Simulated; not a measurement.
# H2O on SnSe2 (001)

Aim: for SnSe2, adsorb H2O from several starts and take the binding apart.

The COD entry's cell or inner coordinates are ideal or old and differ from later refinements, so a difference from it is no clean test against experiment.

Computed with an electronic-structure code (DFT PBE+D3(BJ), scalar-relativistic, plane waves, PAW, unless a step's input says otherwise).

2 further runs of the same task are left out: 2 set aside as unsound or not needed.

**1. The starting structure**

The structure is trigonal, space group P-3m1 (No. 164). Conventional cell: a = 3.839 Å, b = 3.839 Å, c = 19.188 Å, α = 90.00°, β = 90.00°, γ = 120.00°. Around Se (site symmetry 3m) lie 3 Sn at 2.73 Å. Sn (site symmetry -3m) is surrounded by 6 Se at 2.73 Å.

As a file:

```cif
data_structure
_symmetry_space_group_name_H-M 'P-3m1'
_symmetry_Int_Tables_number 164
_cell_length_a 3.8390
_cell_length_b 3.8390
_cell_length_c 19.1880
_cell_angle_alpha 90.000
_cell_angle_beta 90.000
_cell_angle_gamma 120.000
_cell_volume 244.91
loop_
_atom_site_label
_atom_site_type_symbol
_atom_site_symmetry_multiplicity
_atom_site_Wyckoff_symbol
_atom_site_fract_x
_atom_site_fract_y
_atom_site_fract_z
_atom_site_occupancy
Se1 Se 2 d 0.33333 0.66667 0.41693 1
Sn1 Sn 1 b 0.00000 0.00000 0.50000 1
```

Planes are indexed in the bulk's conventional cell (P-3m1 (No. 164)), a = 3.839 Å, b = 3.839 Å, c = 6.012 Å, α = 90.00°, β = 90.00°, γ = 120.00°.

It is a (001) slab, 3.2 Å thick as cut, with 16 Å of vacuum, in a 2×2 surface cell; its outer planes are Se (top) and Se (bottom). An earlier relaxation, lower half held, gave -67856.4928 eV, gap on the mesh 0.80 eV, ionisation potential 6.00 eV, electron affinity 5.21 eV.

**2. H2O, flat, over a top (Se) site**

Input file input.yaml:

```yaml
crystal:
  lattice:
    - [7.6780971925, 0.0, 0.0]
    - [-3.8390485963, 6.6494272215, 0.0]
    - [0.0, 0.0, 21.1880039983]
  atoms:
    - { symbol: Se, position: [0.3333333333, 0.1666666667, 0.3775721394] }
    - { symbol: Se, position: [0.3333333333, 0.6666666667, 0.3775721394] }
    - { symbol: Se, position: [0.8333333333, 0.1666666667, 0.3775721394] }
    - { symbol: Se, position: [0.8333333333, 0.6666666667, 0.3775721394] }
    - { symbol: Sn, position: [0.0, 0.0, 0.4528034826] }
    - { symbol: Sn, position: [0.0, 0.5, 0.4528034826] }
    - { symbol: Sn, position: [0.5, 0.0, 0.4528034826] }
    - { symbol: Sn, position: [0.5, 0.5, 0.4528034826] }
    - { symbol: Se, position: [0.1666666667, 0.3333333333, 0.5280348257] }
    - { symbol: Se, position: [0.1666666667, 0.8333333333, 0.5280348257] }
    - { symbol: Se, position: [0.6666666667, 0.3333333333, 0.5280348257] }
    - { symbol: Se, position: [0.6666666667, 0.8333333333, 0.5280348257] }
    - { symbol: O, position: [0.1666666667, 0.3333333333, 0.6535775621] }
    - { symbol: H, position: [0.3027467621, 0.4537539747, 0.6535775621] }
    - { symbol: H, position: [0.1911354892, 0.218342556, 0.6535775621] }
    - { symbol: O, position: [0.6666666667, 0.8333333333, 0.6535775621] }
    - { symbol: H, position: [0.7038767443, 0.976812823, 0.6535775621] }
    - { symbol: H, position: [0.7969529321, 0.835991205, 0.6535775621] }
basis:
  ecutwfc: 420
kpoints:
  mp_grid: { grid: [3, 3, 1] }
hamiltonian:
  xc: pbe
  dispersion: d3bj
scf:
  occupations: { method: gaussian, width: 0.05 }
output:
  forces: true
  eigenvalues: true
relax:
  adjacent_minimum: "off"
  f_tol: 0.04
  max_steps: 100
  constraints: [{ sites: [0, 1, 2, 3] }]
efield:
  axis: 3
  dipole_correction: true
  ramp_width: 0.04
```

On the command line:

```
dft run input.yaml --threads 4 --pin off --max-ram 10240MiB --backend cpu --events-out ev --progress --plain --runs-dir out
```

What it wrote:

```text
Warning: RAYON_NUM_THREADS=4 ignored (pool sized by the plan → 4); use --threads N
Engine: dft, aarch64-unknown-linux-gnu
Pseudopotentials: kind: paw
Pseudopotential: Se, paw, valence charge 16, recommended cutoff 420 eV (normal), Se.paw
Pseudopotential: Sn, paw, valence charge 14, recommended cutoff 420 eV (normal), Sn.paw
Pseudopotential: O, paw, valence charge 6, recommended cutoff 420 eV (normal), O.paw
Pseudopotential: H, paw, valence charge 1, recommended cutoff 420 eV (normal), H.paw
Functional definition: PBE
  parameter kappa = 0.804
  parameter beta = 0.06672455060314922
  exchange = pbe_x(kappa = kappa, mu = beta*pi^2/3)
  correlation = pbe_c(beta = beta)
Crystal: 18 atoms, lattice volume = 1081.752 Å³
Basis set: ecut = 420 eV, 21125 PW (Γ), exchange–correlation on 108×108×288 points (8 copies of the dense FFT grid, shifted against one another)
Bands: 120, of which v1, the nominal top of the filled ones, is band 100 counted from 1 (99 counted from 0)
Symmetry: 1 space group operations
Space group: P1 (ITA 1), of the structure as read, at distance tolerance 1.0e-4 Å
k-points: 5 of 9 (time reversal used)
Non-local potential: Se, projectors of the file, l = 0: 2, l = 1: 2, l = 2: 3, l = 3: 1
Non-local potential: Sn, projectors of the file, l = 0: 2, l = 1: 2, l = 2: 2, l = 3: 2
Non-local potential: O, projectors of the file, l = 0: 2, l = 1: 2, l = 2: 1
Non-local potential: H, projectors of the file, l = 0: 2, l = 1: 1
PAW form: soft (Blöchl's): semilocal exchange-correlation on the pseudo side does not see the compensation charge
PAW one-centre angular grid: Se, 590 points (default); XC on 64 Gauss nodes
PAW one-centre angular grid: Sn, 590 points (default); XC on 64 Gauss nodes
PAW one-centre angular grid: O, 110 points (default); XC on 64 Gauss nodes
PAW one-centre angular grid: H, 110 points (default); XC on 64 Gauss nodes
Initial density: superposition of atomic densities (neutral atoms: chi_scale 0, normalization atom), corrected by the library's trained network
Initial wavefunctions: pseudopotential atomic-orbital guess
Functional: x = pbe(κ = 0.804, μ = 0.2195149727645171), c = pbe(β = 0.06672455060314922)
SCF iter   1: F=—  HF=-69054.640334 eV  |F-HF|=—  |Δ(HF+E_count)|=         —  Δρ=1.24e-3  dr2=7.03e-2  ethr=1.77e-3  p=0.079 e·Å  D=1.31e-2 V/Å  ΔV_dip=-0.28 eV  dr2_dipole=2.01e-2  V_vac-E_F(+/−)=5.28/5.56 eV  ⟨swp⟩=7.2  Hψ=2432  notcnv=0  defer=38
efield: sawtooth ramp at fractional position 0.9956 (placed from the atoms, in the widest stretch of the axis that holds none; the zero of the levels goes with the place), width 0.0400; the density the first Hamiltonian is built on has a dipole p = 0.079 e·Å; the dipole correction subtracts the counter field D = 1.31e-2 V/Å, which shifts the + side's vacuum level by -0.28 eV against the − side's; the planar-averaged density in the ramp window peaks in size at 1.5e-5 e/Å³
preconditioner: auto → Resta (q_TF=auto, 2.059 Å⁻¹)  ε∞=2.1  [insulator: Δε(μ)=0.803 eV  Ē_g=9.416 eV  σ=0.050 eV  W_gap=1.00  n_scr=174 (ndim 8)  ℏωp=9.8 eV  f_vac=0.648  D(μ)=0.00/eV (n_scr^D=0)  ε∞_Penn≈2.1  vacuum switching on, ρ_ref=6.4e-3 e/Å³]
SCF iter   2: F=—  HF=-69054.649638 eV  |F-HF|=—  |Δ(HF+E_count)|=   9.30e-3  Δρ=1.39e-3  dr2=1.43e-1  ethr=3.52e-5  p=0.195 e·Å  D=3.26e-2 V/Å  ΔV_dip=-0.69 eV  dr2_dipole=3.62e-2  V_vac-E_F(+/−)=5.07/5.76 eV  ⟨swp⟩=2.2  Hψ=1011  notcnv=0  defer=80
SCF iter   3: F=—  HF=-69054.633168 eV  |F-HF|=—  |Δ(HF+E_count)|=   1.65e-2  Δρ=4.28e-4  dr2=5.60e-3  ethr=3.52e-5  p=0.122 e·Å  D=2.04e-2 V/Å  ΔV_dip=-0.43 eV  dr2_dipole=1.69e-3  V_vac-E_F(+/−)=5.20/5.64 eV  ⟨swp⟩=2.0  Hψ=631  notcnv=0  defer=80
SCF iter   4: F=—  HF=-69054.633150 eV  |F-HF|=—  |Δ(HF+E_count)|=   1.83e-5  Δρ=1.77e-4  dr2=3.35e-4  ethr=2.80e-6  p=0.139 e·Å  D=2.33e-2 V/Å  ΔV_dip=-0.49 eV  dr2_dipole=7.02e-6  V_vac-E_F(+/−)=5.16/5.65 eV  ⟨swp⟩=2.0  Hψ=729  notcnv=0  defer=80
SCF iter   5: F=—  HF=-69054.633312 eV  |F-HF|=—  |Δ(HF+E_count)|=   1.62e-4  Δρ=6.16e-5  dr2=3.99e-5  ethr=1.67e-7  p=0.142 e·Å  D=2.38e-2 V/Å  ΔV_dip=-0.50 eV  dr2_dipole=6.42e-7  V_vac-E_F(+/−)=5.15/5.66 eV  ⟨swp⟩=2.0  Hψ=890  notcnv=0  defer=80
SCF iter   6: F=-69054.633318 eV  HF=-69054.633324 eV  |F-HF|=5.51e-6  |Δ(HF+E_count)|=   1.22e-5  Δρ=2.72e-5  dr2=1.33e-5  ethr=2.00e-8  p=0.143 e·Å  D=2.40e-2 V/Å  ΔV_dip=-0.51 eV  dr2_dipole=1.49e-8  V_vac-E_F(+/−)=5.15/5.66 eV  ⟨swp⟩=15.2  Hψ=3052  notcnv=0
SCF 1 converged in 6 iterations: F = -69054.633318 eV  dr2 = 1.33e-5
relax step   1: F+E_penalty+E_count = -69054.63331830 eV  Δ(F+E_penalty+E_count) = +0.000e0 eV  max|allowed force component| = 9.752e-1 eV/Å  Δτ_max = 0.0000 Å  (6 SCF iters, dr2 threshold 4.00e-5 eV, accepted)
[... from here on, the SCF cycles and remarks between the steps are left out ...]
relax step   2: F+E_penalty+E_count = -69054.92330711 eV  Δ(F+E_penalty+E_count) = -2.900e-1 eV  max|allowed force component| = 1.178e0 eV/Å  Δτ_max = 0.1992 Å  (7 SCF iters, dr2 threshold 5.94e-5 eV, accepted)
relax step   3: F+E_penalty+E_count = -69055.04186999 eV  Δ(F+E_penalty+E_count) = -1.186e-1 eV  max|allowed force component| = 1.190e0 eV/Å  Δτ_max = 0.1951 Å  (6 SCF iters, dr2 threshold 8.67e-5 eV, accepted)
relax step   4: F+E_penalty+E_count = -69055.11359266 eV  Δ(F+E_penalty+E_count) = -7.172e-2 eV  max|allowed force component| = 1.336e0 eV/Å  Δτ_max = 0.1950 Å  (6 SCF iters, dr2 threshold 1.00e-4 eV, accepted)
relax step   5: F+E_penalty+E_count = -69055.18771820 eV  Δ(F+E_penalty+E_count) = -7.413e-2 eV  max|allowed force component| = 1.215e0 eV/Å  Δτ_max = 0.1910 Å  (7 SCF iters, dr2 threshold 1.00e-4 eV, accepted)
relax step   6: F+E_penalty+E_count = -69055.26979423 eV  Δ(F+E_penalty+E_count) = -8.208e-2 eV  max|allowed force component| = 5.050e-1 eV/Å  Δτ_max = 0.2000 Å  (7 SCF iters, dr2 threshold 1.00e-4 eV, accepted)
relax step   7: F+E_penalty+E_count = -69055.30111873 eV  Δ(F+E_penalty+E_count) = -3.132e-2 eV  max|allowed force component| = 1.124e-1 eV/Å  Δτ_max = 0.2000 Å  (7 SCF iters, dr2 threshold 4.40e-5 eV, accepted)
relax step   8: F+E_penalty+E_count = -69055.32783593 eV  Δ(F+E_penalty+E_count) = -2.672e-2 eV  max|allowed force component| = 3.614e-1 eV/Å  Δτ_max = 0.1949 Å  (9 SCF iters, accepted)
relax step   9: F+E_penalty+E_count = -69055.34439095 eV  Δ(F+E_penalty+E_count) = -1.656e-2 eV  max|allowed force component| = 4.102e-1 eV/Å  Δτ_max = 0.1949 Å  (7 SCF iters, dr2 threshold 8.16e-6 eV, accepted)
relax step  10: F+E_penalty+E_count = -69055.34886246 eV  Δ(F+E_penalty+E_count) = -4.472e-3 eV  max|allowed force component| = 2.511e-1 eV/Å  Δτ_max = 0.1074 Å  (6 SCF iters, dr2 threshold 1.00e-4 eV, accepted)
relax step  11: F+E_penalty+E_count = -69055.34974785 eV  Δ(F+E_penalty+E_count) = -8.854e-4 eV  max|allowed force component| = 5.333e-1 eV/Å  Δτ_max = 0.1082 Å  (6 SCF iters, dr2 threshold 2.36e-5 eV, accepted)
relax step  12: F+E_penalty+E_count = -69055.35321900 eV  Δ(F+E_penalty+E_count) = -3.471e-3 eV  max|allowed force component| = 1.383e-1 eV/Å  Δτ_max = 0.0471 Å  (5 SCF iters, dr2 threshold 1.00e-4 eV, accepted)
relax step  13: F+E_penalty+E_count = -69055.35502044 eV  Δ(F+E_penalty+E_count) = -1.801e-3 eV  max|allowed force component| = 1.670e-1 eV/Å  Δτ_max = 0.0481 Å  (8 SCF iters, accepted)
relax step  14: F+E_penalty+E_count = -69055.35701501 eV  Δ(F+E_penalty+E_count) = -1.995e-3 eV  max|allowed force component| = 1.968e-1 eV/Å  Δτ_max = 0.0687 Å  (6 SCF iters, dr2 threshold 1.88e-6 eV, accepted)
relax step  15: F+E_penalty+E_count = -69055.35700477 eV  Δ(F+E_penalty+E_count) = +1.023e-5 eV  max|allowed force component| = 3.159e-1 eV/Å  Δτ_max = 0.0194 Å  (4 SCF iters, dr2 threshold 3.87e-5 eV, rejected (line search))
relax step  16: F+E_penalty+E_count = -69055.35701513 eV  Δ(F+E_penalty+E_count) = -1.250e-7 eV  max|allowed force component| = 1.971e-1 eV/Å  Δτ_max = 0.0000 Å  (7 SCF iters, accepted)
relax step  17: F+E_penalty+E_count = -69055.35699601 eV  Δ(F+E_penalty+E_count) = +1.912e-5 eV  max|allowed force component| = 3.176e-1 eV/Å  Δτ_max = 0.0196 Å  (4 SCF iters, dr2 threshold 3.88e-5 eV, rejected (line search))
relax step  18: F+E_penalty+E_count = -69055.35806831 eV  Δ(F+E_penalty+E_count) = -1.053e-3 eV  max|allowed force component| = 3.353e-2 eV/Å  Δτ_max = 0.0095 Å  (7 SCF iters, accepted)
relax step  19: F+E_penalty+E_count = -69055.36016515 eV  Δ(F+E_penalty+E_count) = -2.097e-3 eV  max|allowed force component| = 5.195e-1 eV/Å  Δτ_max = 0.0981 Å  (8 SCF iters, accepted)
relax step  20: F+E_penalty+E_count = -69055.37510492 eV  Δ(F+E_penalty+E_count) = -1.494e-2 eV  max|allowed force component| = 1.198e-1 eV/Å  Δτ_max = 0.1500 Å  (6 SCF iters, dr2 threshold 1.69e-5 eV, accepted)
relax step  21: F+E_penalty+E_count = -69055.38937993 eV  Δ(F+E_penalty+E_count) = -1.428e-2 eV  max|allowed force component| = 7.966e-2 eV/Å  Δτ_max = 0.2000 Å  (9 SCF iters, accepted)
relax step  22: F+E_penalty+E_count = -69055.32122005 eV  Δ(F+E_penalty+E_count) = +6.816e-2 eV  max|allowed force component| = 1.734e0 eV/Å  Δτ_max = 0.1949 Å  (9 SCF iters, rejected (line search))
relax step  23: F+E_penalty+E_count = -69055.39837335 eV  Δ(F+E_penalty+E_count) = -8.993e-3 eV  max|allowed force component| = 1.058e-1 eV/Å  Δτ_max = 0.0975 Å  (11 SCF iters, accepted)
relax step  24: F+E_penalty+E_count = -69055.40585584 eV  Δ(F+E_penalty+E_count) = -7.482e-3 eV  max|allowed force component| = 1.779e-1 eV/Å  Δτ_max = 0.0976 Å  (7 SCF iters, dr2 threshold 4.95e-6 eV, accepted)
relax step  25: F+E_penalty+E_count = -69055.41577716 eV  Δ(F+E_penalty+E_count) = -9.921e-3 eV  max|allowed force component| = 3.307e-1 eV/Å  Δτ_max = 0.1463 Å  (6 SCF iters, dr2 threshold 3.16e-5 eV, accepted)
relax step  26: F+E_penalty+E_count = -69055.42729312 eV  Δ(F+E_penalty+E_count) = -1.152e-2 eV  max|allowed force component| = 4.296e-1 eV/Å  Δτ_max = 0.1930 Å  (6 SCF iters, dr2 threshold 1.00e-4 eV, accepted)
relax step  27: F+E_penalty+E_count = -69055.43511070 eV  Δ(F+E_penalty+E_count) = -7.818e-3 eV  max|allowed force component| = 4.862e-2 eV/Å  Δτ_max = 0.1099 Å  (5 SCF iters, dr2 threshold 1.00e-4 eV, accepted)
relax step  28: F+E_penalty+E_count = -69055.43512642 eV  Δ(F+E_penalty+E_count) = -1.573e-5 eV  max|allowed force component| = 5.037e-2 eV/Å  Δτ_max = 0.0000 Å  (6 SCF iters, accepted)
relax step  29: F+E_penalty+E_count = -69055.43684087 eV  Δ(F+E_penalty+E_count) = -1.714e-3 eV  max|allowed force component| = 6.015e-2 eV/Å  Δτ_max = 0.1073 Å  (9 SCF iters, accepted)
relax step  30: F+E_penalty+E_count = -69055.43796499 eV  Δ(F+E_penalty+E_count) = -1.124e-3 eV  max|allowed force component| = 1.776e-2 eV/Å  Δτ_max = 0.0333 Å  (6 SCF iters, dr2 threshold 3.62e-6 eV, accepted)
relax step  31: F+E_penalty+E_count = -69055.43796550 eV  Δ(F+E_penalty+E_count) = -5.048e-7 eV  max|allowed force component| = 1.801e-2 eV/Å  Δτ_max = 0.0000 Å  (4 SCF iters, accepted)
relax step  32: F+E_penalty+E_count = -69055.43844742 eV  Δ(F+E_penalty+E_count) = -4.819e-4 eV  max|allowed force component| = 1.463e-2 eV/Å  Δτ_max = 0.0410 Å  (8 SCF iters, accepted)
relax step  33: F+E_penalty+E_count = -69055.43877439 eV  Δ(F+E_penalty+E_count) = -3.270e-4 eV  max|allowed force component| = 2.153e-1 eV/Å  Δτ_max = 0.1965 Å  (9 SCF iters, accepted)
relax step  34: F+E_penalty+E_count = -69055.43985004 eV  Δ(F+E_penalty+E_count) = -1.076e-3 eV  max|allowed force component| = 1.122e-1 eV/Å  Δτ_max = 0.0313 Å  (5 SCF iters, dr2 threshold 3.06e-5 eV, accepted)
relax step  35: F+E_penalty+E_count = -69055.44129659 eV  Δ(F+E_penalty+E_count) = -1.447e-3 eV  max|allowed force component| = 3.256e-2 eV/Å  Δτ_max = 0.0838 Å  (7 SCF iters, dr2 threshold 3.41e-6 eV, accepted)
relax step  36: F+E_penalty+E_count = -69055.44129690 eV  Δ(F+E_penalty+E_count) = -3.153e-7 eV  max|allowed force component| = 3.256e-2 eV/Å  Δτ_max = 0.0000 Å  (3 SCF iters, accepted)
SCF converged after 3 iterations
Free energy (F): -69055.441297 eV
Harris-Foulkes:  -69055.441297 eV  (|F-HF|=2.42e-8)
Internal energy: -69055.441297 eV  (E = F + TS)
E sigma→0 (E₀):  -69055.441297 eV
Fermi energy:    -1.401795 eV
Dipole field:    D = -0.000927 V/Å  (p = -0.005544 e·Å, saw-weighted, corrected)
Work function:   Φ+ = 5.6256 eV   Φ− = 5.6060 eV
Levels:          The Fermi level and band energies are counted from a zero that moves with the ramp; work functions are not
--- Per-component energies (eV) ---
  E_band       = -5373.898412
  E_kinetic    = 2099.589685
  E_local      = -149409.607579  (includes V_loc(G=0)·N_el)
  E_nonlocal   = -4786.427841
  E_hartree    = 73945.762438
  E_xc         = -2537.905277
  E_vxc        = -1393.105702  (∫ρ·V_xc dr)
  E_paw        = -32174.762255  (= ΣΔE_a)
  E_vpaw       = 224.297146  (= ΣTr[D̂ρ^β])
  E_aug_tail   = -0.004801  (compensation charges beyond the density's cutoff)
  E_efield     = 0.000003  (sawtooth field / dipole correction)
  E_vefield    = -0.172744  (∫n·V_field dr)
  E_ewald      = 43811.112160
  E_disp       = -3.197829  (pairwise vdW)
  E_smearing   = -0.000000  (= −TS)
  E_closure    = 0.000000  (closes the sum)
  Σ components = -69055.441297   (vs F -69055.441297, Δ=0.00e0)
--- Forces (eV/Å), atoms counted from 1 ---
  atom   1  Se     0.00787273     0.00913934    -0.10322327
  atom   2  Se     0.02008552     0.02854279     0.02203076
  atom   3  Se    -0.02998738    -0.03005377    -0.00233912
  atom   4  Se    -0.00942278     0.00395126     0.08894818
  atom   5  Sn    -0.00549404    -0.00394823     0.00097556
  atom   6  Sn     0.00228799    -0.00164896    -0.00057303
  atom   7  Sn     0.00306661    -0.00164971    -0.00066885
  atom   8  Sn     0.00001799     0.00681594     0.00256231
  atom   9  Se    -0.00232504     0.00180127    -0.00290491
  atom  10  Se     0.00063007     0.00193845     0.00044436
  atom  11  Se    -0.00113373    -0.00169960    -0.00042074
  atom  12  Se     0.00089364    -0.00007141     0.00152680
  atom  13  O      0.00524228     0.01655150    -0.00080129
  atom  14  H     -0.00743143    -0.00934755    -0.00677518
  atom  15  H      0.00890788    -0.01582789     0.00291487
  atom  16  O      0.00273275     0.01538903    -0.02300167
  atom  17  H      0.00610856    -0.01035034    -0.01118663
  atom  18  H     -0.00209957    -0.00945741     0.03256304
  max |Σ_I F_I| component: 7.47e-5 eV/Å
--- Band table (eV; the first three rows and the last of 5) ---
  k-point 0: bands = ["-48.4859", "-48.4859", "-48.4720", "-48.4719", "-48.4624", "-48.4619", "-48.4556", "-48.4554", "-48.4530", "-48.4530", "-48.4527", "-48.4526", "-48.4524", "-48.4475", "-48.4475", "-48.4471", "-48.4469", "-48.4459", "-48.4456", "-48.4456", "-48.4452", "-48.4348", "-48.4300", "-48.4289", "-48.4270", "-48.4265", "-48.4261", "-48.4261", "-48.4237", "-48.4224", "-48.4217", "-48.4215", "-48.4192", "-48.4190", "-48.4183", "-48.4162", "-48.4160", "-48.4132", "-48.4114", "-48.4081", "-22.9925", "-22.9803", "-22.9722", "-22.9399", "-22.9355", "-22.9197", "-22.9180", "-22.9131", "-22.9095", "-22.9071", "-22.9046", "-22.8996", "-22.8850", "-22.8827", "-22.8814", "-22.8770", "-22.8706", "-22.8610", "-22.8569", "-22.8488", "-21.4801", "-20.3383", "-15.2467", "-13.9507", "-13.7989", "-13.7554", "-13.7416", "-13.4144", "-13.3754", "-13.3618", "-9.2912", "-8.7584", "-8.7479", "-8.7234", "-8.2408", "-7.4007", "-6.1374", "-6.1346", "-6.1308", "-5.8140", "-4.4948", "-4.1045", "-4.0732", "-4.0356", "-3.9885", "-3.9847", "-3.9661", "-3.4723", "-2.9497", "-2.6092", "-2.5601", "-2.5006", "-2.2915", "-2.2549", "-2.2472", "-2.1319", "-2.1267", "-2.1111", "-1.8674", "-1.8657", "-1.0094", "-1.0015", "-0.9946", "-0.2098", "1.3054", "2.2699", "2.2979", "2.3158", "2.8151", "2.8241", "2.8943", "3.5717", "3.5934", "3.5981", "3.8178", "3.8370", "3.8595", "3.8617", "3.9594", "3.9628"]
[... 3 lines left out ...]
--- Relaxed structure (36 steps of the walk, 33 accepted, 0 SCFs on fresh bases) ---
  F+E_penalty+E_count = -69055.44129690 eV   max|allowed force component| = 3.256e-2 eV/Å
  atoms:
    - { symbol: Se, position: [0.3333333332999999, 0.16666666670000002, 0.37757213940000006] }
    - { symbol: Se, position: [0.3333333333, 0.6666666667000001, 0.37757213940000006] }
    - { symbol: Se, position: [0.8333333332999999, 0.16666666670000002, 0.37757213940000006] }
    - { symbol: Se, position: [0.8333333332999999, 0.6666666667000001, 0.37757213940000006] }
    - { symbol: Sn, position: [0.0019045096339961268, 0.0017291573522195916, 0.4527905935024364] }
    - { symbol: Sn, position: [0.00022059957783676643, 0.49955153751517684, 0.4531971101063848] }
    - { symbol: Sn, position: [0.4992811580338197, 0.0010323895255593524, 0.45258334583405957] }
    - { symbol: Sn, position: [0.49859055531852536, 0.4985594381957643, 0.45287937388378535] }
    - { symbol: Se, position: [0.16614582884038798, 0.3334180523829538, 0.5284965796129641] }
    - { symbol: Se, position: [0.1670955115020292, 0.8339295405800841, 0.5282322824362689] }
    - { symbol: Se, position: [0.6659813310242372, 0.3333695189553407, 0.5283136745051004] }
    - { symbol: Se, position: [0.6672666940372406, 0.8340916135919904, 0.5274704864048729] }
    - { symbol: O, position: [0.27019766110624244, 0.3674328998029852, 0.6855691479067387] }
    - { symbol: H, position: [0.39442551701591544, 0.4980113098899765, 0.6899041958320827] }
    - { symbol: H, position: [0.3068126371001855, 0.2717930366635802, 0.7014468912401397] }
    - { symbol: O, position: [0.6398532653424929, 0.7397779448538131, 0.6889758956283403] }
    - { symbol: H, position: [0.6659502305894384, 0.8561358141285637, 0.7140420825865521] }
    - { symbol: H, position: [0.6687259748890718, 0.7894970239765274, 0.645597258293945] }
```

It took 11 min on 4 threads of Arm Neoverse V2, shared host; peak memory 2.9 GiB.

Relaxation path:

| step | energy from step 1 (eV/cell) | largest force component (eV/Å) |
| --- | --- | --- |
| 1 | 0.0000 | 0.9752 |
| 2 | -0.2900 | 1.1781 |
| 3 | -0.4086 | 1.1898 |
| 4 | -0.4803 | 1.3363 |
| 5 | -0.5544 | 1.2153 |
| 6 | -0.6365 | 0.5050 |
| 7 | -0.6678 | 0.1124 |
| 8 | -0.6945 | 0.3614 |
| 9 | -0.7111 | 0.4102 |
| 10 | -0.7155 | 0.2511 |
| 11 | -0.7164 | 0.5333 |
| 12 | -0.7199 | 0.1383 |
| 13 | -0.7217 | 0.1670 |
| 14 | -0.7237 | 0.1968 |
| 15 | -0.7237 | 0.3159 |
| 16 | -0.7237 | 0.1971 |
| 17 | -0.7237 | 0.3176 |
| 18 | -0.7248 | 0.0335 |
| 19 | -0.7268 | 0.5195 |
| 20 | -0.7418 | 0.1198 |
| 21 | -0.7561 | 0.0797 |
| 22 | -0.6879 | 1.7337 |
| 23 | -0.7651 | 0.1058 |
| 24 | -0.7725 | 0.1779 |
| 25 | -0.7825 | 0.3307 |
| 26 | -0.7940 | 0.4296 |
| 27 | -0.8018 | 0.0486 |
| 28 | -0.8018 | 0.0504 |
| 29 | -0.8035 | 0.0601 |
| 30 | -0.8046 | 0.0178 |
| 31 | -0.8046 | 0.0180 |
| 32 | -0.8051 | 0.0146 |
| 33 | -0.8055 | 0.2153 |
| 34 | -0.8065 | 0.1121 |
| 35 | -0.8080 | 0.0326 |
| 36 | -0.8080 | 0.0326 |

Step 1 is the start. Steps 15, 17, 22 were tried and not accepted.

A dipole layer in the vacuum cancels the field that periodic copies would set up if the slab's two faces differ.

Atoms 1, 2, 3, 4, counted from 1, stay fixed.

From the log: gap on the mesh 0.79 eV; ionisation potential 6.02 eV (top face), 6.00 eV (bottom face); electron affinity 5.23 eV (top face), 5.21 eV (bottom face); dipole along +c -0.006 e·Å per cell.

(Continued in part 2 of 4.)
